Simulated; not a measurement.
# CuSn: freezing in a mode, part 2 of 2

Aim: for CuSn, freeze in mode 13 at growing amplitude.

DFT PBEsol, scalar-relativistic, plane waves, PAW. Earlier steps stand in the parts before.

## 7. At x = 0.050 Å

input.yaml

```yaml
crystal:
  lattice:
    - [4.1199822656, 0.0, 0.0]
    - [-2.0599911328, 3.5680093052, 0.0]
    - [0.0, 0.0, 9.949008162]
  atoms:
    - { symbol: Cu, position: [-0.0070067082, -0.0140134164, 0.0] }
    - { symbol: Cu, position: [-0.0070067082, -0.0140134164, 0.5] }
    - { symbol: Cu, position: [0.0070067082, 0.0140134164, 0.25] }
    - { symbol: Cu, position: [0.0070067082, 0.0140134164, 0.75] }
    - { symbol: Sn, position: [0.3333333333, 0.6666666667, 0.125] }
    - { symbol: Sn, position: [0.3333333333, 0.6666666667, 0.625] }
    - { symbol: Sn, position: [0.6666666667, 0.3333333333, 0.375] }
    - { symbol: Sn, position: [0.6666666667, 0.3333333333, 0.875] }
basis:
  ecutwfc: 420
kpoints:
  mp_grid: { grid: [12, 12, 6] }
hamiltonian:
  xc: pbesol
scf:
  occupations: { method: gaussian, width: 0.15 }
output:
  forces: true
  stress: true
  eigenvalues: true
  write_density: true
  write_potential: true
  elf: true
  volumetric_format: npy
```

Launch:

```sh
$ dft run input.yaml --threads 2 --pin off --max-ram 5120MiB --backend cpu --events-out ev --progress --plain --runs-dir out
```

The log of the run:

```text
Warning: RAYON_NUM_THREADS=2 ignored (pool sized by the plan → 2); use --threads N
Engine: dft, x86_64-unknown-linux-gnu
Pseudopotentials: kind: paw
Pseudopotential: Cu, paw, valence charge 19, recommended cutoff 420 eV (normal), Cu.paw
Pseudopotential: Sn, paw, valence charge 14, recommended cutoff 420 eV (normal), Sn.paw
Functional definition: PBEsol
  exchange = pbesol_x
  correlation = pbesol_c
Crystal: 8 atoms, lattice volume = 146.252 Å³
Basis set: ecut = 420 eV, 2817 PW (Γ), exchange–correlation on 60×60×144 points (8 copies of the dense FFT grid, shifted against one another)
Bands: 80, of which v1, the nominal top of the filled ones, is band 66 counted from 1 (65 counted from 0)
Symmetry: 8 space group operations
Space group: Cmc21 (ITA 36), of the structure as read, at distance tolerance 5.3e-5 Å
k-points: 172 of 864 (time reversal used)
Non-local potential: Cu, projectors of the file, l = 0: 3, l = 1: 2, l = 2: 3, l = 3: 1
Non-local potential: Sn, projectors of the file, l = 0: 2, l = 1: 2, l = 2: 2, l = 3: 2
PAW form: soft (Blöchl's): semilocal exchange-correlation on the pseudo side does not see the compensation charge
PAW frozen core: Cu, regenerated for the run's functional, and the local potential with it (the file was generated under x = pbe(κ = 0.804, μ = 0.2195149727645171), c = pbe(β = 0.06672455060314922))
PAW frozen core: Sn, regenerated for the run's functional, and the local potential with it (the file was generated under x = pbe(κ = 0.804, μ = 0.2195149727645171), c = pbe(β = 0.06672455060314922))
PAW one-centre angular grid: Cu, 590 points (default); XC on 64 Gauss nodes
PAW one-centre angular grid: Sn, 590 points (default); XC on 64 Gauss nodes
Initial density: superposition of atomic densities (neutral atoms: chi_scale 0, normalization atom), corrected by the library's trained network
Initial wavefunctions: pseudopotential atomic-orbital guess
Functional: x = pbesol(κ = 0.804, μ = 0.12345679012345678), c = pbesol(β = 0.046)
SCF iter   1: F=—  HF=-50154.647146 eV  |F-HF|=—  |Δ(HF+E_count)|=         —  Δρ=1.09e-2  dr2=1.02e-1  ethr=1.77e-3  ⟨swp⟩=6.2  Hψ=52851  notcnv=0  defer=283
preconditioner: auto → LDOS  [metal: Δε(μ)=0.010 eV  Ē_g=15.446 eV  σ=0.150 eV  W_gap=0.04  n_scr=50 (ndim 8)  ℏωp=30.7 eV  f_vac=0.011  D(μ)=2.51/eV (n_scr^D=10)  β→1.0]
SCF iter   2: F=—  HF=-50154.745564 eV  |F-HF|=—  |Δ(HF+E_count)|=   9.84e-2  Δρ=2.47e-2  dr2=5.07e-1  ethr=7.75e-5  ⟨swp⟩=2.0  Hψ=28363  notcnv=0  defer=1218
preconditioner: auto → Kerker (q_TF=auto, 2.682 Å⁻¹)  [metal: Δε(μ)=0.010 eV  Ē_g=15.620 eV  σ=0.150 eV  W_gap=0.04  n_scr=50 (ndim 8)  ℏωp=30.7 eV  f_vac=0.008  D(μ)=2.46/eV (n_scr^D=4)  β→0.5]
SCF iter   3: F=—  HF=-50154.625571 eV  |F-HF|=—  |Δ(HF+E_count)|=   1.20e-1  Δρ=1.33e-3  dr2=1.89e-3  ethr=7.75e-5  ⟨swp⟩=2.1  Hψ=25089  notcnv=0  defer=1218
SCF iter   4: F=—  HF=-50154.625464 eV  |F-HF|=—  |Δ(HF+E_count)|=   1.08e-4  Δρ=2.72e-4  dr2=2.14e-4  ethr=1.43e-6  ⟨swp⟩=2.7  Hψ=24303  notcnv=0  defer=297
SCF iter   5: F=—  HF=-50154.625449 eV  |F-HF|=—  |Δ(HF+E_count)|=   1.43e-5  Δρ=8.95e-5  dr2=1.32e-5  ethr=1.62e-7  ⟨swp⟩=2.0  Hψ=17694  notcnv=0  defer=297
SCF iter   6: F=—  HF=-50154.625477 eV  |F-HF|=—  |Δ(HF+E_count)|=   2.74e-5  Δρ=7.67e-5  dr2=6.47e-6  ethr=1.00e-8  ⟨swp⟩=2.0  Hψ=23882  notcnv=0  defer=297
SCF iter   7: F=—  HF=-50154.625476 eV  |F-HF|=—  |Δ(HF+E_count)|=   9.65e-7  Δρ=1.35e-5  dr2=2.91e-7  ethr=4.90e-9  ⟨swp⟩=2.0  Hψ=17596  notcnv=0  defer=297
SCF iter   8: F=-50154.625476 eV  HF=-50154.625476 eV  |F-HF|=6.68e-9  |Δ(HF+E_count)|=   2.53e-8  Δρ=3.29e-6  dr2=2.38e-8  ethr=7.58e-11  ⟨swp⟩=14.0  Hψ=98329  notcnv=0
SCF 1 converged in 8 iterations: F = -50154.625476 eV  dr2 = 2.38e-8
SCF converged after 8 iterations
Free energy (F): -50154.625476 eV
Harris-Foulkes:  -50154.625476 eV  (|F-HF|=6.68e-9)
Internal energy: -50154.597485 eV  (E = F + TS)
E sigma→0 (E₀):  -50154.611480 eV
Entropy (-TS):   -0.027990 eV (-3.499 meV/atom)
Fermi energy:    13.561331 eV
--- Per-component energies (eV) ---
  E_band       = -1901.284801
  E_kinetic    = 1954.854218
  E_local      = -23119.706301  (includes V_loc(G=0)·N_el)
  E_nonlocal   = 1444.430256
  E_hartree    = 10948.175419
  E_xc         = -1874.872703
  E_vxc        = -852.243327  (∫ρ·V_xc dr)
  E_paw        = -22770.950200  (= ΣΔE_a)
  E_vpaw       = -3224.978236  (= ΣTr[D̂ρ^β])
  E_aug_tail   = 0.001011  (compensation charges beyond the density's cutoff)
  E_ewald      = -16738.493353
  E_core_change = 1.964168  (= ΣΔE_core)
  E_smearing   = -0.027990  (= −TS)
  E_closure    = 0.000000  (closes the sum)
  Σ components = -50154.625476   (vs F -50154.625476, Δ=0.00e0)
--- Forces (eV/Å), atoms counted from 1 ---
  atom   1  Cu    -0.00000000     0.19799583     0.00074560
  atom   2  Cu    -0.00000000     0.19799583     0.00074560
  atom   3  Cu     0.00000000    -0.19799583     0.00074560
  atom   4  Cu     0.00000000    -0.19799583     0.00074560
  atom   5  Sn    -0.00000000     0.01653113    -0.00074579
  atom   6  Sn     0.00000000     0.01653113    -0.00074579
  atom   7  Sn    -0.00000000    -0.01653113    -0.00074579
  atom   8  Sn    -0.00000000    -0.01653113    -0.00074579
  max |Σ_I F_I| component: 7.53e-7 eV/Å
--- Stress (GPa, compression-positive) ---
        0.010480      -0.000000       0.000000
       -0.000000       0.118298      -0.000000
        0.000000      -0.000000       0.172240
  P = ⅓ Tr σ = 0.1003 GPa (1.003 kbar)
--- Band table (eV; the first three rows and the last of 172) ---
  k-point 0: bands = ["-99.4206", "-99.4172", "-99.4172", "-99.4139", "-56.9559", "-56.9553", "-56.9533", "-56.9523", "-56.9523", "-56.9519", "-56.9519", "-56.9489", "-56.9484", "-56.9151", "-56.9151", "-56.8767", "-7.8566", "-7.8561", "-7.8386", "-7.8386", "-7.8382", "-7.8382", "-7.8233", "-7.7906", "-7.7906", "-7.7839", "-7.7836", "-7.7775", "-7.7772", "-7.7634", "-7.7395", "-7.7395", "-7.7391", "-7.7391", "-7.7368", "-7.7366", "2.2720", "3.8260", "3.8260", "7.8186", "8.3708", "9.0674", "9.1138", "9.1149", "9.6266", "9.6266", "9.6377", "9.6377", "9.6984", "9.7031", "9.7965", "9.7965", "10.0959", "10.0959", "10.1199", "10.1199", "10.1496", "10.1511", "10.6964", "10.7054", "12.2293", "14.6213", "14.6315", "15.5035", "15.5035", "15.8162", "15.8162", "15.8186", "15.8186", "15.8405", "15.8447", "16.9476", "17.5049", "18.2539", "18.2539", "18.9739", "18.9739", "18.9902", "18.9902", "19.5176"]
  k-point 1: bands = ["-99.4205", "-99.4181", "-99.4164", "-99.4140", "-56.9557", "-56.9552", "-56.9532", "-56.9528", "-56.9520", "-56.9514", "-56.9510", "-56.9490", "-56.9486", "-56.9250", "-56.9052", "-56.8780", "-7.8568", "-7.8563", "-7.8468", "-7.8464", "-7.8281", "-7.8278", "-7.8221", "-7.7986", "-7.7830", "-7.7816", "-7.7815", "-7.7813", "-7.7811", "-7.7642", "-7.7475", "-7.7471", "-7.7351", "-7.7349", "-7.7336", "-7.7332", "2.3156", "3.3551", "4.3769", "7.2310", "8.9159", "9.0891", "9.1307", "9.1359", "9.4821", "9.4974", "9.6301", "9.7112", "9.7162", "9.7718", "9.7787", "9.9338", "9.9858", "10.0037", "10.1345", "10.1361", "10.2171", "10.2424", "10.6664", "10.6756", "12.2958", "14.6220", "14.6757", "14.6845", "15.5985", "15.6034", "15.8535", "15.8578", "15.9291", "15.9391", "16.3529", "17.0063", "17.5159", "18.1517", "18.1798", "19.0770", "19.0788", "19.0889", "19.1092", "19.3320"]
  k-point 2: bands = ["-99.4201", "-99.4189", "-99.4156", "-99.4143", "-56.9553", "-56.9549", "-56.9541", "-56.9536", "-56.9506", "-56.9502", "-56.9493", "-56.9489", "-56.9482", "-56.9343", "-56.8959", "-56.8819", "-7.8568", "-7.8564", "-7.8525", "-7.8521", "-7.8187", "-7.8160", "-7.8157", "-7.8063", "-7.7911", "-7.7907", "-7.7762", "-7.7754", "-7.7751", "-7.7666", "-7.7569", "-7.7566", "-7.7320", "-7.7317", "-7.7304", "-7.7300", "2.4464", "2.9671", "5.0033", "6.4500", "9.1490", "9.1808", "9.2015", "9.3497", "9.3692", "9.4619", "9.5250", "9.7487", "9.7550", "9.8892", "9.9016", "9.9023", "9.9073", "9.9984", "10.0889", "10.0909", "10.3466", "10.3610", "10.5855", "10.5934", "12.5373", "13.7624", "14.8301", "14.8352", "15.3306", "15.3335", "15.8885", "15.8931", "15.9599", "15.9665", "17.0776", "17.1808", "17.5370", "17.8245", "18.1266", "18.8698", "19.3599", "19.3643", "19.4098", "19.4269"]
  k-point 171: bands = ["-99.4196", "-99.4196", "-99.4149", "-99.4149", "-56.9548", "-56.9548", "-56.9544", "-56.9544", "-56.9499", "-56.9499", "-56.9495", "-56.9495", "-56.9421", "-56.9421", "-56.8880", "-56.8880", "-7.8677", "-7.8677", "-7.8309", "-7.8309", "-7.8203", "-7.8203", "-7.8012", "-7.8012", "-7.7769", "-7.7769", "-7.7736", "-7.7736", "-7.7540", "-7.7540", "-7.7479", "-7.7479", "-7.7435", "-7.7435", "-7.7320", "-7.7320", "4.7925", "4.7925", "6.3140", "6.3140", "8.2077", "8.2077", "8.7965", "8.7965", "9.1025", "9.1025", "9.6737", "9.6737", "9.6791", "9.6791", "9.9515", "9.9515", "10.0651", "10.0651", "10.2559", "10.2559", "10.3268", "10.3268", "10.5882", "10.5882", "10.6889", "10.6889", "10.9956", "10.9956", "12.3663", "12.3663", "12.8970", "12.8970", "15.6640", "15.6640", "17.8641", "17.8641", "18.8101", "18.8101", "19.6875", "19.6875", "20.3089", "20.3089", "21.6037", "21.6037"]
```

Wall time 59 s (2 threads of Intel Xeon 6975P-C (Granite Rapids), shared host); peak memory 1.5 GiB.

Density in a lattice plane of the grid's cell (edges 4.12 and 9.95 Å, at 0.014 of the third edge), which holds Cu.

Ten even steps from '0' (0.15 e/Å³) to '9' (59.91 e/Å³):
```
1000000000
0000000000
0000000000
1000000000
9200000001
1000000000
0000000000
0000000000
1000000000
9200000002
1000000000
0000000000
0000000000
1000000000
9200000001
1000000000
0000000000
0000000000
1000000000
9200000002
```
Columns run along the first of these edges and rows up along the second, over one cell in 10 and 20 even steps from the bottom left corner. Atoms in the plane (fractional): Cu at (0.99, 0.00), Cu at (0.99, 0.50), Cu at (0.01, 0.25), Cu at (0.01, 0.75).

ELF in the same plane.

Ten even steps from '0' (0.18) to '9' (0.90):
```
2001212100
0012211220
0012212210
2001222100
9400111103
2001212100
0012111210
0012211210
2001212100
9400111103
2001212100
0012211220
0012212210
2001222100
9400111103
2001212100
0012111210
0012211210
2001212100
9400111103
```
Columns run along the first of these edges and rows up along the second, over one cell in 10 and 20 even steps from the bottom left corner. Atoms in the plane (fractional): Cu at (0.99, 0.00), Cu at (0.99, 0.50), Cu at (0.01, 0.25), Cu at (0.01, 0.75).

Both are smooth fields of the valence electrons: close to the nuclei they are not physical.

## 8. At x = 0.175 Å

input.yaml

```yaml
crystal:
  lattice:
    - [4.1199822656, 0.0, 0.0]
    - [-2.0599911328, 3.5680093052, 0.0]
    - [0.0, 0.0, 9.949008162]
  atoms:
    - { symbol: Cu, position: [-0.0245234786, -0.0490469573, 0.0] }
    - { symbol: Cu, position: [-0.0245234786, -0.0490469573, 0.5] }
    - { symbol: Cu, position: [0.0245234786, 0.0490469573, 0.25] }
    - { symbol: Cu, position: [0.0245234786, 0.0490469573, 0.75] }
    - { symbol: Sn, position: [0.3333333333, 0.6666666667, 0.125] }
    - { symbol: Sn, position: [0.3333333333, 0.6666666667, 0.625] }
    - { symbol: Sn, position: [0.6666666667, 0.3333333333, 0.375] }
    - { symbol: Sn, position: [0.6666666667, 0.3333333333, 0.875] }
basis:
  ecutwfc: 420
kpoints:
  mp_grid: { grid: [12, 12, 6] }
hamiltonian:
  xc: pbesol
scf:
  occupations: { method: gaussian, width: 0.15 }
output:
  forces: true
  stress: true
  eigenvalues: true
```

Launch:

```sh
$ dft run input.yaml --threads 2 --pin off --max-ram 5120MiB --backend cpu --events-out ev --progress --plain --runs-dir out
```

The log of the run (excerpt; [...] marks lines left out):

```text
[...]
SCF converged after 8 iterations
Free energy (F): -50154.392757 eV
[...]
E sigma→0 (E₀):  -50154.378672 eV
Entropy (-TS):   -0.028171 eV (-3.521 meV/atom)
Fermi energy:    13.554707 eV
[...]
--- Forces (eV/Å), atoms counted from 1 ---
  atom   1  Cu    -0.00000000     0.75460288     0.03253432
  atom   2  Cu    -0.00000000     0.75460288     0.03253432
  atom   3  Cu     0.00000000    -0.75460288     0.03253432
  atom   4  Cu     0.00000000    -0.75460288     0.03253432
  atom   5  Sn    -0.00000000     0.20794803    -0.03253438
  atom   6  Sn    -0.00000000     0.20794803    -0.03253438
  atom   7  Sn     0.00000000    -0.20794803    -0.03253438
  atom   8  Sn     0.00000000    -0.20794803    -0.03253438
[...]
--- Stress (GPa, compression-positive) ---
        0.569252      -0.000000       0.000000
       -0.000000       1.891787      -0.000000
        0.000000      -0.000000       0.620307
  P = ⅓ Tr σ = 1.0271 GPa (10.271 kbar)
--- Band table (eV; the first three rows and the last of 172) ---
[...]
```

It took 44 s on 2 threads of Intel Xeon 6975P-C (Granite Rapids), shared host; peak memory 1.5 GiB.

## 9. The scan collected

The scan, with free energies counted from the undisturbed cell:

```csv
x (Å),ΔE (meV/cell),force along the mode (eV/Å),pressure (GPa)
-0.200,334.4,3.541,1.3
-0.100,79.8,1.622,0.3
0.000,0.0,0.000,0.0
0.050,19.7,-0.792,0.1
0.150,183.2,-2.527,0.8
0.175,252.4,-3.018,1.0
```

Not run, since symmetry makes them alike: 0.200 repeats -0.200, -0.150 repeats 0.150, 0.100 repeats -0.100, -0.050 repeats 0.050. Energy, pressure and gap are the same there.

## 10. Results

This closing draws on all 2 parts.

| quantity | value |
| --- | --- |
| harmonic wavenumber of the mode | 130 cm⁻¹ |
| the same from the force at an amplitude of 0.050 Å | 130 cm⁻¹ |

What this shows: The force at the smallest amplitude gives 130 cm⁻¹ against 130 cm⁻¹ from the phonon run, so the curve is close to a parabola there. No sampled point lies below the undisturbed cell.
